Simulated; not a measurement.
# BaTiO3: a test of stability by relaxation, part 2 of 3

This session takes BaTiO3 and sets out to disturb the structure and relax it again and break the symmetry and see whether a relaxation comes back.

DFT r2SCAN, scalar-relativistic, plane waves, PAW. Earlier steps stand in the parts before.

### Step 5. Relaxation of the disturbed structure

input.yaml, as its differences from that of step 4:

```diff
@@ -23 +23,10 @@
   eigenvalues: true
+  write_density: true
+  write_potential: true
+  elf: true
+  volumetric_format: npy
+relax:
+  adjacent_minimum: "off"
+  f_tol: 0.01
+  max_steps: 80
+  cell: { stress_tol: 0.1 }
```

Launch:

```sh
$ dft run input.yaml --threads 2 --pin off --max-ram 5120MiB --backend cpu --events-out ev --progress --plain --runs-dir out
```

Standard output:

```text
Warning: RAYON_NUM_THREADS=2 ignored (pool sized by the plan → 2); use --threads N
Engine: dft, x86_64-unknown-linux-gnu
Pseudopotentials: kind: paw
Pseudopotential: Ba, paw, valence charge 10, recommended cutoff 500 eV (meta_gga), Ba.paw
Pseudopotential: Ti, paw, valence charge 12, recommended cutoff 500 eV (meta_gga), Ti.paw
Pseudopotential: O, paw, valence charge 6, recommended cutoff 500 eV (meta_gga), O.paw
Functional definition: r2SCAN
  parameter k0 = 0.174
  parameter k1 = 0.065
  parameter a1 = 4.9479
  exchange = r2scan_x(k0 = k0, k1 = k1, a1 = a1)
  correlation = r2scan_c
Crystal: 5 atoms, lattice volume = 63.713 Å³
Basis set: ecut = 500 eV, 1647 PW (Γ), exchange–correlation on 120×120×120 points (64 copies of the dense FFT grid, shifted against one another)
Bands: 25, of which v1, the nominal top of the filled ones, is band 20 counted from 1 (19 counted from 0)
Symmetry: 1 space group operations
Space group: P1 (ITA 1), of the structure as read, at distance tolerance 4.0e-5 Å
k-points: 112 of 216 (time reversal used)
Non-local potential: Ba, projectors of the file, l = 0: 3, l = 1: 2, l = 2: 2, l = 3: 2
Non-local potential: Ti, projectors of the file, l = 0: 3, l = 1: 2, l = 2: 3, l = 3: 1
Non-local potential: O, projectors of the file, l = 0: 2, l = 1: 2, l = 2: 1
PAW form: soft (Blöchl's): semilocal exchange-correlation on the pseudo side does not see the compensation charge
PAW frozen core: Ba, regenerated for the run's functional (the file was generated under x = pbe(κ = 0.804, μ = 0.2195149727645171), c = pbe(β = 0.06672455060314922))
PAW frozen core: Ti, regenerated for the run's functional (the file was generated under x = pbe(κ = 0.804, μ = 0.2195149727645171), c = pbe(β = 0.06672455060314922))
PAW frozen core: O, regenerated for the run's functional (the file was generated under x = pbe(κ = 0.804, μ = 0.2195149727645171), c = pbe(β = 0.06672455060314922))
PAW one-centre angular grid: Ba, 302 points (default); XC on 160 Gauss nodes
PAW one-centre angular grid: Ti, 590 points (default); XC on 160 Gauss nodes
PAW one-centre angular grid: O, 302 points (default); XC on 160 Gauss nodes
Initial density: superposition of atomic densities (neutral atoms: chi_scale 0, normalization atom), corrected by the library's trained network
Initial wavefunctions: pseudopotential atomic-orbital guess
Functional: x = r2scan, c = r2scan; τ floored in thin density (d = 2e-4 eV/Å³)
SCF iter   1: F=—  HF=-10183.661105 eV  |F-HF|=—  |Δ(HF+E_count)|=         —  Δρ=2.19e-2  dr2=3.85e-1  dr2_τ=2.43e-1  ethr=1.77e-3  ⟨swp⟩=6.1  Hψ=14069  notcnv=0
preconditioner: auto → Resta (q_TF=auto, 2.525 Å⁻¹)  ε∞=5.1  [insulator: Δε(μ)=2.685 eV  Ē_g=12.939 eV  σ=0.050 eV  W_gap=1.00  n_scr=18 (ndim 8)  ℏωp=26.3 eV  f_vac=0.000  D(μ)=0.00/eV (n_scr^D=0)  ε∞_Penn≈5.1]
SCF iter   2: F=—  HF=-10183.766591 eV  |F-HF|=—  |Δ(HF+E_count)|=   1.05e-1  Δρ=1.12e-2  dr2=4.82e-2  dr2_τ=2.06e-2  ethr=9.62e-4  ⟨swp⟩=3.5  Hψ=6269  notcnv=0  defer=112
SCF iter   3: F=—  HF=-10183.760264 eV  |F-HF|=—  |Δ(HF+E_count)|=   6.33e-3  Δρ=3.67e-3  dr2=5.75e-3  dr2_τ=4.29e-4  ethr=1.21e-4  ⟨swp⟩=2.0  Hψ=4143  notcnv=0  defer=112
SCF iter   4: F=—  HF=-10183.759506 eV  |F-HF|=—  |Δ(HF+E_count)|=   7.58e-4  Δρ=1.52e-3  dr2=1.05e-3  dr2_τ=1.63e-4  ethr=1.44e-5  ⟨swp⟩=2.0  Hψ=4891  notcnv=0  defer=112
SCF iter   5: F=—  HF=-10183.759353 eV  |F-HF|=—  |Δ(HF+E_count)|=   1.53e-4  Δρ=3.32e-4  dr2=5.44e-5  dr2_τ=4.20e-6  ethr=2.62e-6  ⟨swp⟩=2.8  Hψ=4329  notcnv=0  defer=112
SCF iter   6: F=—  HF=-10183.759357 eV  |F-HF|=—  |Δ(HF+E_count)|=   4.36e-6  Δρ=8.11e-5  dr2=4.92e-6  dr2_τ=3.06e-7  ethr=1.36e-7  ⟨swp⟩=2.6  Hψ=4548  notcnv=0  defer=112
SCF iter   7: F=—  HF=-10183.759357 eV  |F-HF|=—  |Δ(HF+E_count)|=   4.08e-7  Δρ=2.65e-5  dr2=3.62e-7  dr2_τ=4.79e-8  ethr=1.23e-8  ⟨swp⟩=2.0  Hψ=3733  notcnv=0  defer=112
SCF iter   8: F=-10183.759357 eV  HF=-10183.759357 eV  |F-HF|=4.03e-8  |Δ(HF+E_count)|=   5.04e-8  Δρ=8.47e-6  dr2=5.19e-8  dr2_τ=4.70e-9  ethr=2.50e-10  ⟨swp⟩=13.1  Hψ=20911  notcnv=0
SCF 1 converged in 8 iterations: F = -10183.759357 eV  dr2 = 5.19e-8
relax step   1: F+E_penalty+E_count = -10183.75935664 eV  Δ(F+E_penalty+E_count) = +0.000e0 eV  max|allowed force component| = 5.773e-1 eV/Å  Δτ_max = 0.0000 Å  P = +0.311 GPa  Ω = 63.713 Å³  (8 SCF iters, dr2 threshold 1.00e-7 eV, accepted)
Crystal: 5 atoms, lattice volume = 63.683 Å³
Basis set: ecut = 500 eV, 1623 PW (Γ), exchange–correlation on 120×120×120 points (64 copies of the dense FFT grid, shifted against one another)
Initial density: handed on by an earlier stage of this run
Initial wavefunctions: those handed on with the density
iter 1 solved again at ethr=4.14e-4 eV; its pass at ethr=3.10e-3 eV (dr2=1.66e-1 eV) is discarded
SCF iter   1: F=—  HF=-10183.587153 eV  |F-HF|=—  |Δ(HF+E_count)|=         —  Δρ=1.22e-2  dr2=1.68e-1  dr2_τ=6.80e-1  ethr=4.14e-4  ⟨swp⟩=1.0  Hψ=14557  notcnv=0
preconditioner: auto → Resta (q_TF=auto, 2.525 Å⁻¹)  ε∞=5.4  [insulator: Δε(μ)=2.117 eV  Ē_g=12.507 eV  σ=0.050 eV  W_gap=1.00  n_scr=18 (ndim 8)  ℏωp=26.3 eV  f_vac=0.000  D(μ)=0.00/eV (n_scr^D=0)  ε∞_Penn≈5.4]
SCF iter   2: F=—  HF=-10183.721614 eV  |F-HF|=—  |Δ(HF+E_count)|=   1.34e-1  Δρ=6.65e-3  dr2=4.84e-2  dr2_τ=1.42e-3  ethr=4.14e-4  ⟨swp⟩=2.0  Hψ=5158  notcnv=0
SCF iter   3: F=—  HF=-10183.709971 eV  |F-HF|=—  |Δ(HF+E_count)|=   1.16e-2  Δρ=2.47e-3  dr2=4.40e-3  dr2_τ=4.20e-4  ethr=1.21e-4  ⟨swp⟩=2.1  Hψ=4712  notcnv=0  defer=1
SCF iter   4: F=—  HF=-10183.709888 eV  |F-HF|=—  |Δ(HF+E_count)|=   8.29e-5  Δρ=1.27e-3  dr2=1.03e-3  dr2_τ=9.60e-5  ethr=1.10e-5  ⟨swp⟩=2.0  Hψ=4366  notcnv=0
SCF iter   5: F=—  HF=-10183.709995 eV  |F-HF|=—  |Δ(HF+E_count)|=   1.07e-4  Δρ=4.80e-4  dr2=9.95e-5  dr2_τ=1.21e-5  ethr=2.56e-6  ⟨swp⟩=2.2  Hψ=4226  notcnv=0
SCF iter   6: F=—  HF=-10183.710035 eV  |F-HF|=—  |Δ(HF+E_count)|=   4.00e-5  Δρ=9.78e-5  dr2=3.47e-6  dr2_τ=5.08e-7  ethr=2.49e-7  ⟨swp⟩=2.3  Hψ=4476  notcnv=0
SCF iter   7: F=—  HF=-10183.710037 eV  |F-HF|=—  |Δ(HF+E_count)|=   2.11e-6  Δρ=5.26e-5  dr2=1.32e-6  dr2_τ=2.06e-7  ethr=1.25e-9  ⟨swp⟩=10.7  Hψ=25899  notcnv=0
SCF iter   8: F=-10183.710037 eV  HF=-10183.710037 eV  |F-HF|=5.28e-10  |Δ(HF+E_count)|=   1.71e-7  Δρ=1.06e-5  dr2=4.58e-8  dr2_τ=9.81e-9  ethr=1.25e-9  ⟨swp⟩=6.7  Hψ=18967  notcnv=0
SCF 2 converged in 8 iterations: F = -10183.710037 eV  dr2 = 4.58e-8
relax step   2: F+E_penalty+E_count = -10183.71003710 eV  Δ(F+E_penalty+E_count) = +4.932e-2 eV  max|allowed force component| = 8.815e-1 eV/Å  Δτ_max = 0.1950 Å  P = +0.653 GPa  Ω = 63.683 Å³  energy of the carried Pulay correction = +1.195e-5 eV  (8 SCF iters, dr2 threshold 5.00e-7 eV, rejected (line search))
Crystal: 5 atoms, lattice volume = 62.995 Å³
Basis set: ecut = 500 eV, 1575 PW (Γ), exchange–correlation on 120×120×120 points (64 copies of the dense FFT grid, shifted against one another)
iter 1 solved again at ethr=1.16e-4 eV; its pass at ethr=3.10e-3 eV (dr2=4.65e-2 eV) is discarded
SCF iter   1: F=—  HF=-10183.731759 eV  |F-HF|=—  |Δ(HF+E_count)|=         —  Δρ=6.87e-3  dr2=4.58e-2  dr2_τ=2.20e-1  ethr=1.16e-4  ⟨swp⟩=1.0  Hψ=13896  notcnv=0
preconditioner: auto → Resta (q_TF=auto, 2.529 Å⁻¹)  ε∞=5.4  [insulator: Δε(μ)=2.205 eV  Ē_g=12.616 eV  σ=0.050 eV  W_gap=1.00  n_scr=18 (ndim 8)  ℏωp=26.5 eV  f_vac=0.000  D(μ)=0.00/eV (n_scr^D=0)  ε∞_Penn≈5.4]
SCF iter   2: F=—  HF=-10183.791314 eV  |F-HF|=—  |Δ(HF+E_count)|=   5.96e-2  Δρ=3.76e-3  dr2=1.37e-2  dr2_τ=4.71e-4  ethr=1.15e-4  ⟨swp⟩=2.0  Hψ=5288  notcnv=0
SCF iter   3: F=—  HF=-10183.788203 eV  |F-HF|=—  |Δ(HF+E_count)|=   3.11e-3  Δρ=1.96e-3  dr2=2.41e-3  dr2_τ=2.99e-4  ethr=3.43e-5  ⟨swp⟩=2.0  Hψ=4704  notcnv=0
SCF iter   4: F=—  HF=-10183.787958 eV  |F-HF|=—  |Δ(HF+E_count)|=   2.45e-4  Δρ=6.43e-4  dr2=2.33e-4  dr2_τ=2.40e-5  ethr=6.02e-6  ⟨swp⟩=2.0  Hψ=4416  notcnv=0
SCF iter   5: F=—  HF=-10183.788046 eV  |F-HF|=—  |Δ(HF+E_count)|=   8.74e-5  Δρ=2.63e-4  dr2=3.19e-5  dr2_τ=5.00e-6  ethr=5.83e-7  ⟨swp⟩=2.1  Hψ=4182  notcnv=0
SCF iter   6: F=—  HF=-10183.788052 eV  |F-HF|=—  |Δ(HF+E_count)|=   5.78e-6  Δρ=1.36e-4  dr2=8.17e-6  dr2_τ=1.71e-6  ethr=7.97e-8  ⟨swp⟩=2.0  Hψ=4416  notcnv=0
SCF iter   7: F=—  HF=-10183.788048 eV  |F-HF|=—  |Δ(HF+E_count)|=   3.71e-6  Δρ=3.28e-5  dr2=2.10e-7  dr2_τ=4.14e-8  ethr=2.04e-8  ⟨swp⟩=2.0  Hψ=4298  notcnv=0
SCF iter   8: F=—  HF=-10183.788050 eV  |F-HF|=—  |Δ(HF+E_count)|=   2.58e-6  Δρ=4.99e-6  dr2=6.02e-9  dr2_τ=1.35e-9  ethr=5.25e-10  ⟨swp⟩=2.0  Hψ=4303  notcnv=0
SCF iter   9: F=—  HF=-10183.788050 eV  |F-HF|=—  |Δ(HF+E_count)|=   5.44e-9  Δρ=9.47e-7  dr2=3.46e-10  dr2_τ=5.07e-11  ethr=1.50e-11  ⟨swp⟩=2.0  Hψ=4598  notcnv=0
SCF iter  10: F=-10183.788050 eV  HF=-10183.788050 eV  |F-HF|=1.64e-10  |Δ(HF+E_count)|=  2.87e-10  Δρ=6.20e-7  dr2=2.00e-10  dr2_τ=2.73e-11  ethr=1.00e-12  ⟨swp⟩=6.6  Hψ=13460  notcnv=0
SCF 3 converged in 10 iterations: F = -10183.788050 eV  dr2 = 2.00e-10
relax step   3: F+E_penalty+E_count = -10183.78805045 eV  Δ(F+E_penalty+E_count) = -2.869e-2 eV  max|allowed force component| = 9.367e-2 eV/Å  Δτ_max = 0.0919 Å  P = +2.112 GPa  Ω = 62.995 Å³  energy of the carried Pulay correction = +2.839e-4 eV  (10 SCF iters, accepted)
[... from here on, the SCF cycles and remarks between the steps are left out ...]
relax step   4: F+E_penalty+E_count = -10183.79320267 eV  Δ(F+E_penalty+E_count) = -5.152e-3 eV  max|allowed force component| = 1.417e-2 eV/Å  Δτ_max = 0.0133 Å  P = -0.259 GPa  Ω = 63.807 Å³  energy of the carried Pulay correction = -3.686e-5 eV  (6 SCF iters, dr2 threshold 5.00e-7 eV, accepted)
relax step   5: F+E_penalty+E_count = -10183.79332756 eV  Δ(F+E_penalty+E_count) = -1.249e-4 eV  max|allowed force component| = 1.270e-2 eV/Å  Δτ_max = 0.0007 Å  P = -0.009 GPa  Ω = 63.719 Å³  energy of the carried Pulay correction = -2.128e-6 eV  (4 SCF iters, dr2 threshold 3.02e-7 eV, accepted)
relax step   6: F+E_penalty+E_count = -10183.79333181 eV  Δ(F+E_penalty+E_count) = -4.246e-6 eV  max|allowed force component| = 1.329e-2 eV/Å  Δτ_max = 0.0002 Å  P = -0.012 GPa  Ω = 63.720 Å³  energy of the carried Pulay correction = -2.555e-6 eV  (4 SCF iters, dr2 threshold 1.01e-8 eV, accepted)
relax step   7: F+E_penalty+E_count = -10183.79350820 eV  Δ(F+E_penalty+E_count) = -1.764e-4 eV  max|allowed force component| = 2.816e-2 eV/Å  Δτ_max = 0.0045 Å  P = -0.046 GPa  Ω = 63.734 Å³  energy of the carried Pulay correction = -8.286e-6 eV  (7 SCF iters, dr2 threshold 1.10e-8 eV, accepted)
relax step   8: F+E_penalty+E_count = -10183.79428713 eV  Δ(F+E_penalty+E_count) = -7.789e-4 eV  max|allowed force component| = 5.689e-2 eV/Å  Δτ_max = 0.0081 Å  P = -0.021 GPa  Ω = 63.737 Å³  energy of the carried Pulay correction = -9.214e-6 eV  (7 SCF iters, dr2 threshold 4.96e-8 eV, accepted)
relax step   9: F+E_penalty+E_count = -10183.79731824 eV  Δ(F+E_penalty+E_count) = -3.031e-3 eV  max|allowed force component| = 1.086e-1 eV/Å  Δτ_max = 0.0153 Å  P = +0.125 GPa  Ω = 63.731 Å³  energy of the carried Pulay correction = -7.160e-6 eV  (7 SCF iters, dr2 threshold 2.02e-7 eV, accepted)
relax step  10: F+E_penalty+E_count = -10183.83259733 eV  Δ(F+E_penalty+E_count) = -3.528e-2 eV  max|allowed force component| = 1.279e-1 eV/Å  Δτ_max = 0.0885 Å  P = -0.042 GPa  Ω = 64.745 Å³  energy of the carried Pulay correction = -4.023e-4 eV  (7 SCF iters, dr2 threshold 5.00e-7 eV, accepted)
relax step  11: F+E_penalty+E_count = -10183.83365071 eV  Δ(F+E_penalty+E_count) = -1.053e-3 eV  max|allowed force component| = 1.014e-1 eV/Å  Δτ_max = 0.0045 Å  P = +0.050 GPa  Ω = 64.716 Å³  energy of the carried Pulay correction = -3.911e-4 eV  (4 SCF iters, dr2 threshold 5.00e-7 eV, accepted)
relax step  12: F+E_penalty+E_count = -10183.83633243 eV  Δ(F+E_penalty+E_count) = -2.682e-3 eV  max|allowed force component| = 2.247e-2 eV/Å  Δτ_max = 0.0197 Å  P = +0.665 GPa  Ω = 64.831 Å³  energy of the carried Pulay correction = -4.358e-4 eV  (6 SCF iters, dr2 threshold 5.00e-7 eV, accepted)
relax step  13: F+E_penalty+E_count = -10183.83692382 eV  Δ(F+E_penalty+E_count) = -5.914e-4 eV  max|allowed force component| = 3.151e-3 eV/Å  Δτ_max = 0.0031 Å  P = +0.018 GPa  Ω = 65.122 Å³  energy of the carried Pulay correction = -5.480e-4 eV  (5 SCF iters, dr2 threshold 5.00e-7 eV, accepted)
Initial wavefunctions: pseudopotential atomic-orbital guess (no wavefunctions were taken with the density)
iter 1 solved again at ethr=2.82e-8 eV; its pass at ethr=3.10e-3 eV (dr2=1.13e-5 eV) is discarded
SCF iter   1: F=—  HF=-10183.837490 eV  |F-HF|=—  |Δ(HF+E_count)|=         —  Δρ=1.13e-4  dr2=3.93e-7  dr2_τ=1.26e-6  ethr=2.82e-8  ⟨swp⟩=3.0  Hψ=22174  notcnv=0
preconditioner: auto → Resta (q_TF=auto, 2.515 Å⁻¹)  ε∞=5.1  [insulator: Δε(μ)=2.863 eV  Ē_g=12.785 eV  σ=0.050 eV  W_gap=1.00  n_scr=18 (ndim 8)  ℏωp=26.0 eV  f_vac=0.000  D(μ)=0.00/eV (n_scr^D=0)  ε∞_Penn≈5.1]
SCF iter   2: F=—  HF=-10183.837512 eV  |F-HF|=—  |Δ(HF+E_count)|=   2.25e-5  Δρ=5.79e-5  dr2=1.20e-7  dr2_τ=8.85e-7  ethr=9.83e-10  ⟨swp⟩=2.0  Hψ=4425  notcnv=0
SCF iter   3: F=—  HF=-10183.837519 eV  |F-HF|=—  |Δ(HF+E_count)|=   6.49e-6  Δρ=8.51e-6  dr2=4.81e-8  dr2_τ=5.74e-9  ethr=2.99e-10  ⟨swp⟩=2.0  Hψ=4495  notcnv=0
SCF iter   4: F=—  HF=-10183.837519 eV  |F-HF|=—  |Δ(HF+E_count)|=   9.38e-9  Δρ=2.71e-6  dr2=2.12e-9  dr2_τ=1.55e-9  ethr=1.20e-10  ⟨swp⟩=2.8  Hψ=5022  notcnv=0
SCF iter   5: F=—  HF=-10183.837519 eV  |F-HF|=—  |Δ(HF+E_count)|=   8.00e-9  Δρ=1.02e-6  dr2=3.62e-10  dr2_τ=2.06e-10  ethr=5.30e-12  ⟨swp⟩=2.0  Hψ=3731  notcnv=0
SCF iter   6: F=-10183.837519 eV  HF=-10183.837519 eV  |F-HF|=4.37e-11  |Δ(HF+E_count)|=   1.40e-9  Δρ=3.91e-7  dr2=7.88e-11  dr2_τ=1.23e-11  ethr=1.00e-12  ⟨swp⟩=6.0  Hψ=13617  notcnv=0
SCF 14 converged in 6 iterations: F = -10183.837519 eV  dr2 = 7.88e-11
relax step  14: F+E_penalty+E_count = -10183.83751881 eV  Δ(F+E_penalty+E_count) = -5.950e-4 eV  max|allowed force component| = 3.294e-3 eV/Å  Δτ_max = 0.0000 Å  P = +0.019 GPa  Ω = 65.122 Å³  stress off target by 6.30e-2 GPa  SCF on the basis re-selected at this cell (its energy is not comparable with the rows above)  (6 SCF iters)
basis re-selected at this cell: Δ(F+E_penalty+E_count) = -5.950e-4 eV, ΔP = +0.001 GPa vs the last step (what re-selecting the basis moved, of the pressure what is left beyond the Pulay correction that the steps carried, after the strain that the cell walked since its last selection, with what the two solves' SCF thresholds leave and, on support functions, any second-order correction that the steps lacked; it is no measure of the basis error at this ecutwfc). This SCF's stress stands 6.30e-2 GPa from its target on what of the cell is left free (relax.cell.stress_tol is 1.00e-1 GPa) and its largest allowed force component is 3.29e-3 eV/Å (relax.f_tol is 1.00e-2 eV/Å): within both
SCF converged after 6 iterations
Free energy (F): -10183.837519 eV
Harris-Foulkes:  -10183.837519 eV  (|F-HF|=4.37e-11)
Internal energy: -10183.837519 eV  (E = F + TS)
E sigma→0 (E₀):  -10183.837519 eV
Fermi energy:    11.140633 eV
--- Per-component energies (eV) ---
  E_band       = -181.650112
  E_kinetic    = 974.165319
  E_local      = -2139.045083  (includes V_loc(G=0)·N_el)
  E_nonlocal   = 199.850010
  E_hartree    = 836.105644
  E_xc         = -475.250779
  E_vxc        = -604.275345  (∫ρ·V_xc dr)
  E_paw        = -6785.308592  (= ΣΔE_a)
  E_vpaw       = -321.422787  (= ΣTr[D̂ρ^β])
  E_aug_tail   = 0.003177  (compensation charges beyond the density's cutoff)
  E_vtau       = 36.863368  (kinetic-family band-sum trace: ∫τ·v_τ [+ j·A + Jᵃ·Aᵃ] dr)
  E_ewald      = -2794.078352
  E_core_change = -0.278864  (= ΣΔE_core)
  E_smearing   = -0.000000  (= −TS)
  E_closure    = -0.000000  (closes the sum)
  Σ components = -10183.837519   (vs F -10183.837519, Δ=0.00e0)
--- Forces (eV/Å), atoms counted from 1 ---
  atom   1  Ba     0.00257498    -0.00306220     0.00279416
  atom   2  Ti    -0.00316926     0.00330414    -0.00290284
  atom   3  O     -0.00020183     0.00031916     0.00063064
  atom   4  O     -0.00019669    -0.00085156    -0.00027299
  atom   5  O      0.00094346     0.00034355    -0.00029764
  max |Σ_I F_I| component: 5.31e-5 eV/Å
--- Stress (GPa, compression-positive) ---
        0.018062      -0.021422       0.022300
       -0.021422       0.020960      -0.021519
        0.022300      -0.021519       0.019333
  P = ⅓ Tr σ = 0.0195 GPa (0.195 kbar)
--- Band table (eV; the first three rows and the last of 112) ---
  k-point 0: bands = ["-48.7836", "-23.9767", "-23.9764", "-23.9736", "-15.6140", "-8.0057", "-7.3818", "-7.3815", "-0.3848", "-0.3834", "-0.3833", "7.4772", "7.4774", "7.4849", "8.3518", "8.3520", "8.6229", "9.1664", "9.2869", "9.2870", "12.5721", "12.5733", "12.7264", "14.5791", "14.5795"]
  k-point 1: bands = ["-48.7834", "-23.9894", "-23.9760", "-23.9738", "-15.5843", "-8.0226", "-7.3742", "-7.3540", "-0.3453", "-0.3449", "-0.2928", "7.0289", "7.4084", "7.4254", "8.1105", "8.1323", "8.4686", "8.7717", "9.1737", "9.2215", "12.6092", "12.9070", "12.9393", "14.5756", "15.1978"]
  k-point 2: bands = ["-48.7830", "-24.0160", "-23.9750", "-23.9729", "-15.5235", "-8.1335", "-7.3595", "-7.2064", "-0.2669", "-0.2623", "-0.1126", "6.1973", "7.1955", "7.2141", "7.8022", "7.8146", "8.1737", "8.3020", "8.8946", "8.9619", "12.6813", "13.5126", "13.6317", "14.5609", "15.9819"]
  k-point 111: bands = ["-48.7811", "-24.0246", "-24.0244", "-24.0209", "-15.3512", "-7.1828", "-7.1677", "-7.1672", "-1.0633", "-1.0629", "-1.0529", "5.3909", "6.0369", "6.0371", "7.3597", "7.3600", "7.4116", "9.6861", "9.6868", "9.7094", "14.3835", "14.5595", "14.5600", "16.9698", "16.9708"]
--- Relaxed structure (13 steps of the walk, 12 accepted, 1 SCFs on fresh bases) ---
  F+E_penalty+E_count = -10183.83751881 eV   max|allowed force component| = 3.294e-3 eV/Å   (the final SCF, on the basis selected at the relaxed cell)
  cell:  # Å, volume = 65.1222 Å³
    - [4.0232087610016665, -0.006793108596330813, 0.00681355256767358]
    - [-0.006793108596330813, 4.0230013496513735, -0.006817275197490481]
    - [0.006813781560225224, -0.006817504315153731, 4.023554923450125]
  atoms:
    - { symbol: Ba, position: [-0.007083030628530417, 0.007088467928951705, -0.007116687019516599] }
    - { symbol: Ti, position: [0.47960614015394204, 0.5203670311450527, 0.4795466188740943] }
    - { symbol: O, position: [0.5059638384562112, 0.49403426611240797, 0.015583324418550122] }
    - { symbol: O, position: [0.5059828100331905, -0.01551121926812079, 0.5059965833486593] }
    - { symbol: O, position: [0.015530241885186527, 0.49402145418170873, 0.5059901601782131] }
```

It took 17 min on 2 threads of AMD EPYC (Zen 3), shared host; peak memory 0.63 GiB.

The steps of the relaxation:

| step | energy from step 1 (eV/cell) | largest force component (eV/Å) | pressure (GPa) | volume (Å³) |
| --- | --- | --- | --- | --- |
| 1 | 0.0000 | 0.5773 | 0.31 | 63.71 |
| 2 | 0.0493 | 0.8815 | 0.65 | 63.68 |
| 3 | -0.0287 | 0.0937 | 2.11 | 63.00 |
| 4 | -0.0338 | 0.0142 | -0.26 | 63.81 |
| 5 | -0.0340 | 0.0127 | -0.01 | 63.72 |
| 6 | -0.0340 | 0.0133 | -0.01 | 63.72 |
| 7 | -0.0342 | 0.0282 | -0.05 | 63.73 |
| 8 | -0.0349 | 0.0569 | -0.02 | 63.74 |
| 9 | -0.0380 | 0.1086 | 0.13 | 63.73 |
| 10 | -0.0732 | 0.1279 | -0.04 | 64.74 |
| 11 | -0.0743 | 0.1014 | 0.05 | 64.72 |
| 12 | -0.0770 | 0.0225 | 0.67 | 64.83 |
| 13 | -0.0776 | 0.0032 | 0.02 | 65.12 |
| 14 | -0.0782 | 0.0033 | 0.02 | 65.12 |

Step 1 is the start. Step 14 repeats the geometry before it on a plane-wave basis chosen anew for that cell, so its energy need not be comparable with the rows above. Step 2 was tried and not accepted.

|  | before | after | change |
| --- | --- | --- | --- |
| a (Å) | 3.994 | 4.023 | +0.7 % |
| b (Å) | 3.994 | 4.023 | +0.7 % |
| c (Å) | 3.994 | 4.024 | +0.7 % |
| α (°) | 90.00 | 90.19 | +0.2 % |
| β (°) | 90.00 | 89.81 | -0.2 % |
| γ (°) | 90.00 | 90.19 | +0.2 % |
| volume (Å³/atom) | 12.74 | 13.02 | +2.2 % |
| shortest distance (Å) | 1.997 | 1.872 | -6.3 % |
| space group (0.01 Å) | P1 | R3m | changed |

The maps below are laid out on this run's own conventional cell (a, b, c = 5.680, 5.680, 6.992 Å).

Density in a lattice plane of the grid's cell (edges 5.68 and 6.99 Å, at 0.000 of the third edge), which holds Ba and Ti and O.

Ten even steps from '0' (0.04 e/Å³) to '9' (9.80 e/Å³):
```
01100000145410000011
11000000011100000001
00000000000000000000
00000000000000000000
00000000000000000000
00000000000000000000
00000000000000000000
43100000000000000013
97300000000000000037
98300000000000000038
54100000000000000014
00000000000000000000
00000000000000000000
00000000000000000000
00000000000000000000
00000000000000000000
00000000000000000000
11100000000000000011
00100000134310000010
00110000257520000110
```
Columns run along the first of these edges and rows up along the second, over one cell in 20 and 20 even steps from the bottom left corner. Atoms in the plane (fractional): Ba at (1.00, 0.01), Ti at (1.00, 0.52), O at (0.50, 0.99).

ELF in the same plane.

Values, 12 rows by 10 columns:
```
0.75 0.88 0.43 0.15 0.80 0.81 0.80 0.15 0.44 0.88
0.63 0.31 0.04 0.04 0.19 0.43 0.19 0.04 0.04 0.31
0.04 0.12 0.52 0.45 0.06 0.03 0.06 0.45 0.52 0.12
0.06 0.16 0.75 0.73 0.16 0.04 0.16 0.73 0.75 0.16
0.61 0.44 0.42 0.60 0.11 0.02 0.11 0.60 0.42 0.44
0.02 0.68 0.05 0.07 0.02 0.01 0.02 0.07 0.05 0.68
0.53 0.17 0.31 0.41 0.07 0.02 0.07 0.41 0.31 0.17
0.03 0.19 0.72 0.72 0.19 0.04 0.19 0.72 0.72 0.19
0.03 0.08 0.54 0.59 0.14 0.03 0.14 0.59 0.54 0.08
0.76 0.46 0.05 0.06 0.07 0.19 0.07 0.06 0.05 0.46
0.57 0.87 0.52 0.08 0.74 0.82 0.74 0.08 0.52 0.87
0.03 0.65 0.71 0.20 0.82 0.26 0.82 0.20 0.71 0.65
```
Columns run along the first of these edges and rows up along the second, over one cell in 10 and 12 even steps from the bottom left corner. Atoms in the plane (fractional): Ba at (1.00, 0.01), Ti at (1.00, 0.52), O at (0.50, 0.99).

Both are smooth fields of the valence electrons: close to the nuclei they are not physical.

The highest ELF values outside the cores: 0.83 in the shell around O, 0.6 Å from O; 0.83 beside O, off the lines to its neighbours, 0.7 Å from O.

(Part 2 of 3 ends here.)
